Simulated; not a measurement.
# Co3Ir: relaxation and properties, part 2 of 4

This session takes Co3Ir and sets out to find the equilibrium cell and see whether it has a gap, which orbitals make up the states near it and how charge is shared.

DFT r2SCAN, scalar-relativistic, plane waves, PAW. The steps go on from the part before.

### 4 Full relaxation

The input, input.yaml:

```yaml
crystal:
  lattice:
    - [3.6381793266, 0.0, 0.0]
    - [0.0, 3.6381793266, 0.0]
    - [0.0, 0.0, 3.6381793266]
  atoms:
    - { symbol: Co, position: [0.0, 0.5, 0.5], spin: 2.36 }
    - { symbol: Co, position: [0.5, 0.0, 0.5], spin: 2.36 }
    - { symbol: Co, position: [0.5, 0.5, 0.0], spin: 2.36 }
    - { symbol: Ir, position: [0.0, 0.0, 0.0], spin: 0.92 }
basis:
  ecutwfc: 500
kpoints:
  mp_grid: { grid: [12, 12, 12] }
hamiltonian:
  xc: r2scan
scf:
  occupations: { method: gaussian, width: 0.1 }
output:
  forces: true
  stress: true
  eigenvalues: true
  populations: true
  write_density: true
  write_potential: true
  elf: true
  volumetric_format: npy
magnetization:
  spin_polarized: true
relax:
  adjacent_minimum: "off"
  f_tol: 0.005
  max_steps: 80
  cell: { stress_tol: 0.05 }
```

On the command line:

```
$ dft run input.yaml --threads 1 --pin off --max-ram 2560MiB --backend cpu --events-out ev --progress --plain --runs-dir out
```

The program printed:

```text
Warning: RAYON_NUM_THREADS=1 ignored (pool sized by the plan → 1); use --threads N
Engine: dft, aarch64-unknown-linux-gnu
Pseudopotentials: kind: paw
Pseudopotential: Co, paw, valence charge 17, recommended cutoff 500 eV (meta_gga), Co.paw
Pseudopotential: Ir, paw, valence charge 17, recommended cutoff 500 eV (meta_gga), Ir.paw
Functional definition: r2SCAN
  parameter k0 = 0.174
  parameter k1 = 0.065
  parameter a1 = 4.9479
  exchange = r2scan_x(k0 = k0, k1 = k1, a1 = a1)
  correlation = r2scan_c
Crystal: 4 atoms, lattice volume = 48.156 Å³
Basis set: ecut = 500 eV, 1237 PW (Γ), exchange–correlation on 108×108×108 points (64 copies of the dense FFT grid, shifted against one another)
Bands: 46, of which v1, the nominal top of the filled ones, is band 34 counted from 1 (33 counted from 0)
Symmetry: 48 space group operations
Space group: Pm-3m (ITA 221), of the structure as read, at distance tolerance 3.6e-5 Å
Magnetic group: BNS 221.92 (UNI 1594), of the structure as read, at distance tolerance 3.6e-5 Å
k-points: 84 of 1728
Non-local potential: Co, projectors of the file, l = 0: 3, l = 1: 2, l = 2: 3, l = 3: 1
Non-local potential: Ir, projectors of the file, l = 0: 3, l = 1: 2, l = 2: 2, l = 3: 1
PAW form: soft (Blöchl's): semilocal exchange-correlation on the pseudo side does not see the compensation charge
PAW frozen core: Co, regenerated for the run's functional (the file was generated under x = pbe(κ = 0.804, μ = 0.2195149727645171), c = pbe(β = 0.06672455060314922))
PAW frozen core: Ir, regenerated for the run's functional (the file was generated under x = pbe(κ = 0.804, μ = 0.2195149727645171), c = pbe(β = 0.06672455060314922))
PAW one-centre angular grid: Co, 590 points (default); XC on 160 Gauss nodes
PAW one-centre angular grid: Ir, 590 points (default); XC on 160 Gauss nodes
Initial density: superposition of atomic densities (chi_scale 0.1, normalization cell)
Starting moments: Σ|m| = 8 μB on 4 of 4 sites
Initial wavefunctions: pseudopotential atomic-orbital guess
Functional: x = r2scan, c = r2scan; τ floored in thin density (d = 2e-4 eV/Å³)
SCF iter   1: F=—  HF=-27341.742757 eV  |F-HF|=—  |Δ(HF+E_count)|=         —  Δρ=7.87e-2 (↑1.72e-2 ↓7.87e-2)  dr2=2.41e0  dr2_τ=3.21e-2  dr2_m=5.60e-1  M=7.390 μB ∫|m|=7.658 μB  β_m=1.00  ethr=3.10e-3  ⟨swp⟩=5.8  Hψ=26076  notcnv=0  defer=36
Mixer restart at iter 1: flushing history
preconditioner: auto → Kerker (q_TF=auto, 2.890 Å⁻¹)  [metal: Δε(μ)=0.008 eV  Ē_g=9.866 eV  σ=0.100 eV  W_gap=0.04  n_scr=18 (ndim 8)  ℏωp=32.1 eV  f_vac=0.000  D(μ)=4.08/eV (n_scr^D=56)]
spin=Collinear: Kerker preconditioning applied to the charge; magnetization (m = ρ↑ − ρ↓) channel mixes plain (no charge-response kernel on spin).
SCF iter   2: F=—  HF=-27341.527770 eV  |F-HF|=—  |Δ(HF+E_count)|=   2.15e-1  Δρ=1.84e-2 (↑1.04e-2 ↓1.84e-2)  dr2=2.75e-1  dr2_τ=1.87e-2  dr2_m=1.74e-2  M=7.189 μB ∫|m|=7.778 μB  β_m=1.00  ethr=3.10e-3  ⟨swp⟩=2.0  Hψ=11513  notcnv=0  defer=759  κ⁻¹=1.0e0(r=1)
SCF iter   3: F=—  HF=-27342.069939 eV  |F-HF|=—  |Δ(HF+E_count)|=         —  Δρ=3.31e-2 (↑1.03e-2 ↓3.31e-2)  dr2=4.58e-1  dr2_τ=3.14e-3  dr2_m=9.29e-2  M=7.458 μB ∫|m|=8.140 μB  β_m=1.00  ethr=4.04e-4  ⟨swp⟩=2.2  Hψ=10198  notcnv=0  defer=761
Mixer restart at iter 3: flushing history
SCF iter   4: F=—  HF=-27343.261013 eV  |F-HF|=—  |Δ(HF+E_count)|=    1.19e0  Δρ=6.30e-2 (↑2.38e-2 ↓6.30e-2)  dr2=1.90e0  dr2_τ=9.55e-3  dr2_m=2.05e-1  M=7.058 μB ∫|m|=7.747 μB  β_m=1.00  ethr=7.35e-5  ⟨swp⟩=2.3  Hψ=14834  notcnv=0  defer=761
SCF iter   5: F=—  HF=-27343.211998 eV  |F-HF|=—  |Δ(HF+E_count)|=   4.90e-2  Δρ=1.96e-2 (↑1.48e-2 ↓1.96e-2)  dr2=3.79e-1  dr2_τ=1.88e-2  dr2_m=3.75e-3  M=7.070 μB ∫|m|=7.760 μB  β_m=1.00  ethr=7.35e-5  ⟨swp⟩=2.6  Hψ=16405  notcnv=0  defer=772  κ⁻¹=1.0e0(r=1)
SCF iter   6: F=—  HF=-27343.313040 eV  |F-HF|=—  |Δ(HF+E_count)|=   1.01e-1  Δρ=7.27e-3 (↑5.68e-3 ↓7.27e-3)  dr2=7.13e-2  dr2_τ=3.53e-4  dr2_m=5.14e-4  M=7.048 μB ∫|m|=7.741 μB  β_m=1.00  ethr=7.35e-5  ⟨swp⟩=2.0  Hψ=14718  notcnv=0  defer=772  κ⁻¹=4.8e-2(r=2)
SCF iter   7: F=—  HF=-27343.329127 eV  |F-HF|=—  |Δ(HF+E_count)|=   1.61e-2  Δρ=4.27e-3 (↑3.49e-3 ↓4.27e-3)  dr2=2.40e-2  dr2_τ=3.67e-4  dr2_m=3.64e-4  M=7.012 μB ∫|m|=7.698 μB  β_m=1.00  ethr=7.35e-5  ⟨swp⟩=2.0  Hψ=9972  notcnv=0  defer=768  κ⁻¹=1.5e-3(r=3)
SCF iter   8: F=—  HF=-27343.314217 eV  |F-HF|=—  |Δ(HF+E_count)|=   1.49e-2  Δρ=4.02e-3 (↑2.64e-3 ↓4.02e-3)  dr2=7.49e-3  dr2_τ=1.86e-4  dr2_m=3.05e-4  M=6.935 μB ∫|m|=7.595 μB  β_m=1.00  ethr=3.52e-5  ⟨swp⟩=2.0  Hψ=13312  notcnv=0  defer=769  κ⁻¹=2.3e-4(r=4)
SCF iter   9: F=—  HF=-27343.325833 eV  |F-HF|=—  |Δ(HF+E_count)|=   1.16e-2  Δρ=2.86e-3 (↑1.75e-3 ↓2.86e-3)  dr2=6.19e-3  dr2_τ=3.11e-5  dr2_m=1.84e-4  M=6.945 μB ∫|m|=7.599 μB  β_m=1.00  ethr=1.10e-5  ⟨swp⟩=2.0  Hψ=14838  notcnv=0  defer=765  κ⁻¹=5.0e-5(r=5)
SCF iter  10: F=—  HF=-27343.324951 eV  |F-HF|=—  |Δ(HF+E_count)|=   8.83e-4  Δρ=3.15e-3 (↑1.89e-3 ↓3.15e-3)  dr2=7.37e-3  dr2_τ=3.53e-5  dr2_m=2.28e-4  M=6.941 μB ∫|m|=7.594 μB  β_m=1.00  ethr=9.11e-6  ⟨swp⟩=1.0  Hψ=7728  notcnv=0  defer=765  κ⁻¹=8.2e-7(r=6)
SCF iter  11: F=—  HF=-27343.329100 eV  |F-HF|=—  |Δ(HF+E_count)|=   4.15e-3  Δρ=4.80e-4 (↑3.99e-4 ↓4.80e-4)  dr2=5.27e-5  dr2_τ=1.11e-5  dr2_m=6.20e-5  M=6.978 μB ∫|m|=7.644 μB  β_m=1.00  ethr=9.11e-6  ⟨swp⟩=2.0  Hψ=13191  notcnv=0  defer=768  κ⁻¹=1.6e-7(r=7)
SCF iter  12: F=—  HF=-27343.329202 eV  |F-HF|=—  |Δ(HF+E_count)|=   1.02e-4  Δρ=2.03e-4 (↑1.83e-4 ↓2.03e-4)  dr2=3.44e-5  dr2_τ=1.21e-6  dr2_m=2.81e-6  M=6.976 μB ∫|m|=7.637 μB  β_m=1.00  ethr=7.75e-8  ⟨swp⟩=2.0  Hψ=12706  notcnv=0  defer=768  κ⁻¹=1.6e-7(r=8)
SCF iter  13: F=—  HF=-27343.329245 eV  |F-HF|=—  |Δ(HF+E_count)|=   4.28e-5  Δρ=1.48e-4 (↑1.09e-4 ↓1.48e-4)  dr2=1.79e-5  dr2_τ=3.91e-7  dr2_m=4.11e-7  M=6.974 μB ∫|m|=7.633 μB  β_m=1.00  ethr=5.06e-8  ⟨swp⟩=2.0  Hψ=11025  notcnv=0  defer=768  κ⁻¹=7.7e-7(r=8)
SCF iter  14: F=—  HF=-27343.329263 eV  |F-HF|=—  |Δ(HF+E_count)|=   1.80e-5  Δρ=1.04e-4 (↑7.68e-5 ↓1.04e-4)  dr2=4.28e-6  dr2_τ=2.46e-7  dr2_m=1.11e-6  M=6.972 μB ∫|m|=7.631 μB  β_m=1.00  ethr=2.63e-8  ⟨swp⟩=2.0  Hψ=10998  notcnv=0  defer=768  κ⁻¹=2.6e-6(r=8)
SCF iter  15: F=—  HF=-27343.329272 eV  |F-HF|=—  |Δ(HF+E_count)|=   9.80e-6  Δρ=8.43e-5 (↑3.61e-5 ↓8.43e-5)  dr2=2.99e-6  dr2_τ=5.01e-8  dr2_m=6.06e-7  M=6.974 μB ∫|m|=7.634 μB  β_m=1.00  ethr=6.30e-9  ⟨swp⟩=2.0  Hψ=13403  notcnv=0  defer=768  κ⁻¹=2.0e-6(r=8)
SCF iter  16: F=—  HF=-27343.329275 eV  |F-HF|=—  |Δ(HF+E_count)|=   2.19e-6  Δρ=2.86e-5 (↑2.23e-5 ↓2.86e-5)  dr2=3.86e-7  dr2_τ=1.08e-8  dr2_m=2.67e-8  M=6.974 μB ∫|m|=7.633 μB  β_m=1.00  ethr=4.39e-9  ⟨swp⟩=2.2  Hψ=11517  notcnv=0  defer=768  κ⁻¹=6.8e-6(r=8)
SCF iter  17: F=—  HF=-27343.329275 eV  |F-HF|=—  |Δ(HF+E_count)|=   1.59e-7  Δρ=2.14e-5 (↑1.38e-5 ↓2.14e-5)  dr2=2.59e-7  dr2_τ=6.86e-9  dr2_m=1.92e-8  M=6.974 μB ∫|m|=7.632 μB  β_m=1.00  ethr=5.68e-10  ⟨swp⟩=2.4  Hψ=11982  notcnv=0  defer=768  κ⁻¹=4.1e-6(r=8)
SCF iter  18: F=—  HF=-27343.329276 eV  |F-HF|=—  |Δ(HF+E_count)|=   7.70e-7  Δρ=1.82e-5 (↑1.18e-5 ↓1.82e-5)  dr2=2.18e-7  dr2_τ=3.53e-9  dr2_m=1.20e-8  M=6.973 μB ∫|m|=7.632 μB  β_m=1.00  ethr=3.82e-10  ⟨swp⟩=2.0  Hψ=12142  notcnv=0  defer=768  κ⁻¹=1.2e-6(r=8)
SCF iter  19: F=—  HF=-27343.329275 eV  |F-HF|=—  |Δ(HF+E_count)|=   4.16e-7  Δρ=1.25e-5 (↑5.73e-6 ↓1.25e-5)  dr2=9.17e-8  dr2_τ=6.22e-10  dr2_m=7.17e-9  M=6.973 μB ∫|m|=7.632 μB  β_m=1.00  ethr=3.21e-10  ⟨swp⟩=2.0  Hψ=13320  notcnv=0  defer=768  κ⁻¹=1.2e-4(r=8)
SCF iter  20: F=—  HF=-27343.329275 eV  |F-HF|=—  |Δ(HF+E_count)|=   1.31e-7  Δρ=3.79e-6 (↑2.59e-6 ↓3.79e-6)  dr2=5.82e-9  dr2_τ=1.16e-10  dr2_m=7.78e-10  M=6.973 μB ∫|m|=7.632 μB  β_m=1.00  ethr=1.35e-10  ⟨swp⟩=2.2  Hψ=11180  notcnv=0  defer=768  κ⁻¹=1.3e-5(r=8)
SCF iter  21: F=-27343.329275 eV  HF=-27343.329275 eV  |F-HF|=2.92e-9  |Δ(HF+E_count)|=   5.75e-8  Δρ=2.49e-6 (↑2.31e-6 ↓2.49e-6)  dr2=7.22e-9  dr2_τ=2.01e-10  dr2_m=9.04e-11  M=6.973 μB ∫|m|=7.632 μB  ethr=8.55e-12  ⟨swp⟩=10.3  Hψ=50450  notcnv=0
SCF 1 converged in 21 iterations: F = -27343.329275 eV  dr2 = 7.22e-9
relax step   1: F+E_penalty+E_count = -27343.32927533 eV  Δ(F+E_penalty+E_count) = +0.000e0 eV  max|allowed force component| = 1.165e-28 eV/Å  Δτ_max = 0.0000 Å  P = +0.180 GPa  Ω = 48.156 Å³  (21 SCF iters, dr2 threshold 1.00e-7 eV, accepted)
[... 16 lines left out ...]
relax step   2: F+E_penalty+E_count = -27343.32926508 eV  Δ(F+E_penalty+E_count) = +1.025e-5 eV  max|allowed force component| = 4.444e-29 eV/Å  Δτ_max = 0.0000 Å  P = +0.024 GPa  Ω = 48.189 Å³  energy of the carried Pulay correction = -3.136e-5 eV  (9 SCF iters, dr2 threshold 8.07e-8 eV, accepted)
[... 17 lines left out ...]
relax step   3: F+E_penalty+E_count = -27343.32928746 eV  Δ(F+E_penalty+E_count) = -2.238e-5 eV  max|allowed force component| = 5.345e-29 eV/Å  Δτ_max = 0.0000 Å  P = +0.024 GPa  Ω = 48.189 Å³  stress off target by 2.40e-2 GPa  SCF on the basis re-selected at this cell (its energy is not comparable with the rows above)  (13 SCF iters)
basis re-selected at this cell: Δ(F+E_penalty+E_count) = -2.238e-5 eV, ΔP = +0.000 GPa vs the last step (what re-selecting the basis moved, of the pressure what is left beyond the Pulay correction that the steps carried, after the strain that the cell walked since its last selection, with what the two solves' SCF thresholds leave and, on support functions, any second-order correction that the steps lacked; it is no measure of the basis error at this ecutwfc). This SCF's stress stands 2.40e-2 GPa from its target on what of the cell is left free (relax.cell.stress_tol is 5.00e-2 GPa) and its largest allowed force component is 5.34e-29 eV/Å (relax.f_tol is 5.00e-3 eV/Å): within both
SCF converged after 13 iterations
Stability not checked: this state was not tested for a lower state beside it, because the mixer in use, unlike msr1, does not test its closes by its own steps (another_mixer; see scf.mixing.algorithm and scf.lower_state_search)
Magnetization: 6.9760 μB (37.4880 up, 30.5120 down)
Absolute magnetization: 7.6366 μB (∫|ρ↑−ρ↓|, with the PAW one-centre terms)
Spin contamination: 0.1805 ħ² per cell (⟨S²⟩ above its minimum at these occupations)
Per-site moments (μB) at R_I (Å): [(2.1358461854465083, 1.0614337769499953), (2.135846185446505, 1.0614337769499953), (2.1358461854465074, 1.0614337769499953), (0.8385538202739121, 1.0614337769499953)]
Free energy (F): -27343.329287 eV
Harris-Foulkes:  -27343.329287 eV  (|F-HF|=3.64e-12)
Internal energy: -27343.314243 eV  (E = F + TS)
E sigma→0 (E₀):  -27343.321765 eV
Entropy (-TS):   -0.015045 eV (-3.761 meV/atom)
Fermi energy:    20.134713 eV
--- Per-component energies (eV) ---
  E_band       = -934.051785
  E_kinetic    = 1979.295190
  E_local      = -9823.345845  (includes V_loc(G=0)·N_el)
  E_nonlocal   = 1446.208825
  E_hartree    = 4090.363468
  E_xc         = -727.011186
  E_vxc        = -1021.319936  (∫ρ·V_xc dr)
  E_paw        = -13821.329837  (= ΣΔE_a)
  E_vpaw       = -1760.359588  (= ΣTr[D̂ρ^β])
  E_aug_tail   = 0.000093  (compensation charges beyond the density's cutoff)
  E_vtau       = 64.742358  (kinetic-family band-sum trace: ∫τ·v_τ [+ j·A + Jᵃ·Aᵃ] dr)
  E_ewald      = -10486.292439
  E_core_change = -1.202512  (= ΣΔE_core)
  E_smearing   = -0.015045  (= −TS)
  E_closure    = -0.000000  (closes the sum)
  Σ components = -27343.329287   (vs F -27343.329287, Δ=0.00e0)
--- Forces (eV/Å), atoms counted from 1 ---
  atom   1  Co     0.00000000    -0.00000000    -0.00000000
  atom   2  Co    -0.00000000     0.00000000    -0.00000000
  atom   3  Co     0.00000000     0.00000000    -0.00000000
  atom   4  Ir    -0.00000000    -0.00000000     0.00000000
  max |Σ_I F_I| component: 3.87e-29 eV/Å
--- Stress (GPa, compression-positive) ---
        0.023999      -0.000000      -0.000000
       -0.000000       0.023999      -0.000000
       -0.000000      -0.000000       0.023999
  P = ⅓ Tr σ = 0.0240 GPa (0.240 kbar)
--- Band table (eV; the first three rows and the last of 168) ---
  k-point 0 ↑: bands = ["-80.6900", "-80.6575", "-80.6575", "-74.2320", "-42.5595", "-42.5595", "-42.5595", "-42.5098", "-42.5098", "-42.5098", "-42.3306", "-42.3306", "-42.3306", "-30.6050", "-30.6050", "-30.6050", "10.0841", "13.1162", "13.1162", "14.0873", "14.2365", "14.2365", "14.2365", "16.4609", "16.4609", "16.4609", "17.1662", "17.1662", "17.5225", "18.3811", "18.3811", "18.3811", "18.9859", "18.9859", "20.1755", "20.1755", "20.1755", "22.2038", "22.2038", "22.2038", "28.3200", "31.0275", "31.0275", "32.6549", "32.6549", "32.6549"]
[... 3 lines left out ...]
--- Relaxed structure (2 steps of the walk, 2 accepted, 1 SCFs on fresh bases) ---
  F+E_penalty+E_count = -27343.32928746 eV   max|allowed force component| = 5.345e-29 eV/Å   (the final SCF, on the basis selected at the relaxed cell)
  cell:  # Å, volume = 48.1894 Å³
    - [3.6390158616329265, -4.012354050806741e-36, 0.0]
    - [-8.024708101613482e-36, 3.6390158616329265, 0.0]
    - [4.012354050806741e-36, 0.0, 3.6390158616329265]
  atoms:
    - { symbol: Co, position: [-1.292398472200463e-37, 0.5, 0.5] }
    - { symbol: Co, position: [0.5, 2.1539974536674355e-39, 0.5] }
    - { symbol: Co, position: [0.5, 0.5, 1.2923984722004631e-38] }
    - { symbol: Ir, position: [-1.2923984722004632e-37, 7.969790578569522e-38, -4.307994907334876e-39] }
--- Löwdin populations: 4 sites ---
  site symbol       q [e]    m [muB]
     0     Co     16.6278     2.0924
     1     Co     16.6278     2.0924
     2     Co     16.6278     2.0924
     3     Ir     17.1790     0.9823
  spilling = 0.013788 (of n_electrons = 68.000000)
```

It took 4.2 min on 1 thread of Arm Neoverse V1, shared host; peak memory 0.7 GiB.

Step by step:

| step | energy from step 1 (eV/cell) | largest force component (eV/Å) | pressure (GPa) | volume (Å³) |
| --- | --- | --- | --- | --- |
| 1 | 0.0000 | 0.0000 | 0.18 | 48.16 |
| 2 | 0.0000 | 0.0000 | 0.02 | 48.19 |
| 3 | 0.0000 | 0.0000 | 0.02 | 48.19 |

Step 1 is the start. Step 3 repeats the geometry before it on a plane-wave basis chosen anew for that cell, so its energy need not be comparable with the rows above.

|  | before | after | change |
| --- | --- | --- | --- |
| a (Å) | 3.638 | 3.639 | 0.0 % |
| b (Å) | 3.638 | 3.639 | 0.0 % |
| c (Å) | 3.638 | 3.639 | 0.0 % |
| volume (Å³/atom) | 12.04 | 12.05 | +0.1 % |
| shortest distance (Å) | 2.573 | 2.573 | 0.0 % |
| space group (0.01 Å) | Pm-3m | Pm-3m | same |

The run keeps the 48 symmetry operations of the start, so it could not have lowered the symmetry.

By site:

| atom | moment in the atom's sphere (μB) | Löwdin electrons |
| --- | --- | --- |
| Co1 | 2.14 | 16.63 |
| Co2 | 2.14 | 16.63 |
| Co3 | 2.14 | 16.63 |
| Ir4 | 0.84 | 17.18 |

The Löwdin counts miss 0.94 of the 68 electrons, which the atomic orbitals do not span, so they are no charges.

Density in a lattice plane of the grid's cell (edges 3.64 and 3.64 Å, at 0.000 of the third edge), which holds Co and Ir.

Ten even steps from ' ' (0.16 e/Å³) to '@' (47.62 e/Å³):
```
........                                  ......
........                                  ......
....                                          ..
                                                
                                                
                                                
                      ......                    
                    ..------..                  
                  ..--**##**--..                
                  ..==%%@@%%==..                
                  ..--**##**--..                
                    ..------..                  
                      ......                    
                                                
                                                
                                                
....                                          ..
........                                  ......
........                                  ......
........                                  ......
```
Columns run along the first of these edges and rows up along the second, over one cell in 24 and 20 even steps from the bottom left corner. Atoms in the plane (fractional): Co at (0.50, 0.50), Ir at (1.00, 1.00).

ELF in the same plane.

Values, 12 rows by 12 columns:
```
0.55 0.65 0.60 0.34 0.29 0.30 0.29 0.30 0.29 0.34 0.60 0.65
0.64 0.60 0.45 0.31 0.31 0.24 0.20 0.24 0.31 0.31 0.45 0.60
0.37 0.34 0.31 0.32 0.22 0.14 0.12 0.14 0.22 0.32 0.31 0.34
0.27 0.29 0.31 0.22 0.19 0.30 0.38 0.30 0.19 0.22 0.31 0.29
0.30 0.30 0.24 0.14 0.30 0.75 0.90 0.75 0.30 0.14 0.24 0.30
0.30 0.29 0.20 0.12 0.38 0.90 0.98 0.90 0.38 0.12 0.20 0.29
0.30 0.30 0.24 0.14 0.30 0.75 0.90 0.75 0.30 0.14 0.24 0.30
0.27 0.29 0.31 0.22 0.19 0.30 0.38 0.30 0.19 0.22 0.31 0.29
0.37 0.34 0.31 0.32 0.22 0.14 0.12 0.14 0.22 0.32 0.31 0.34
0.64 0.60 0.45 0.31 0.31 0.24 0.20 0.24 0.31 0.31 0.45 0.60
0.55 0.65 0.60 0.34 0.29 0.30 0.29 0.30 0.29 0.34 0.60 0.65
0.27 0.55 0.64 0.37 0.27 0.30 0.30 0.30 0.27 0.37 0.64 0.55
```
Columns run along the first of these edges and rows up along the second, over one cell in 12 and 12 even steps from the bottom left corner. Atoms in the plane (fractional): Co at (0.50, 0.50), Ir at (1.00, 1.00).

Both are smooth fields of the valence electrons: close to the nuclei they are not physical.

Spin density (up less down) in a lattice plane of the grid's cell (edges 3.64 and 3.64 Å, at 0.000 of the third edge), which holds Co and Ir.

Values in e/Å³, 12 rows by 12 columns:
```
 0.28  0.27  0.25  0.10  0.01 -0.02 -0.02 -0.02  0.01  0.10  0.25  0.27
 0.33  0.25  0.13  0.04  0.00  0.00  0.01  0.00  0.00  0.04  0.13  0.25
 0.14  0.10  0.04  0.00  0.01  0.08  0.14  0.08  0.01  0.00  0.04  0.10
 0.02  0.01  0.00  0.01  0.09  0.38  0.77  0.38  0.09  0.01  0.00  0.01
-0.02 -0.02  0.00  0.08  0.38  1.55  3.55  1.55  0.38  0.08  0.00 -0.02
-0.04 -0.02  0.01  0.14  0.77  3.55  7.85  3.55  0.77  0.14  0.01 -0.02
-0.02 -0.02  0.00  0.08  0.38  1.55  3.55  1.55  0.38  0.08  0.00 -0.02
 0.02  0.01  0.00  0.01  0.09  0.38  0.77  0.38  0.09  0.01  0.00  0.01
 0.14  0.10  0.04  0.00  0.01  0.08  0.14  0.08  0.01  0.00  0.04  0.10
 0.33  0.25  0.13  0.04  0.00  0.00  0.01  0.00  0.00  0.04  0.13  0.25
 0.28  0.27  0.25  0.10  0.01 -0.02 -0.02 -0.02  0.01  0.10  0.25  0.27
 0.30  0.28  0.33  0.14  0.02 -0.02 -0.04 -0.02  0.02  0.14  0.33  0.28
```
Columns run along the first of these edges and rows up along the second, over one cell in 12 and 12 even steps from the bottom left corner. Atoms in the plane (fractional): Co at (0.50, 0.50), Ir at (1.00, 1.00).

(Part 2 of 4 ends here.)
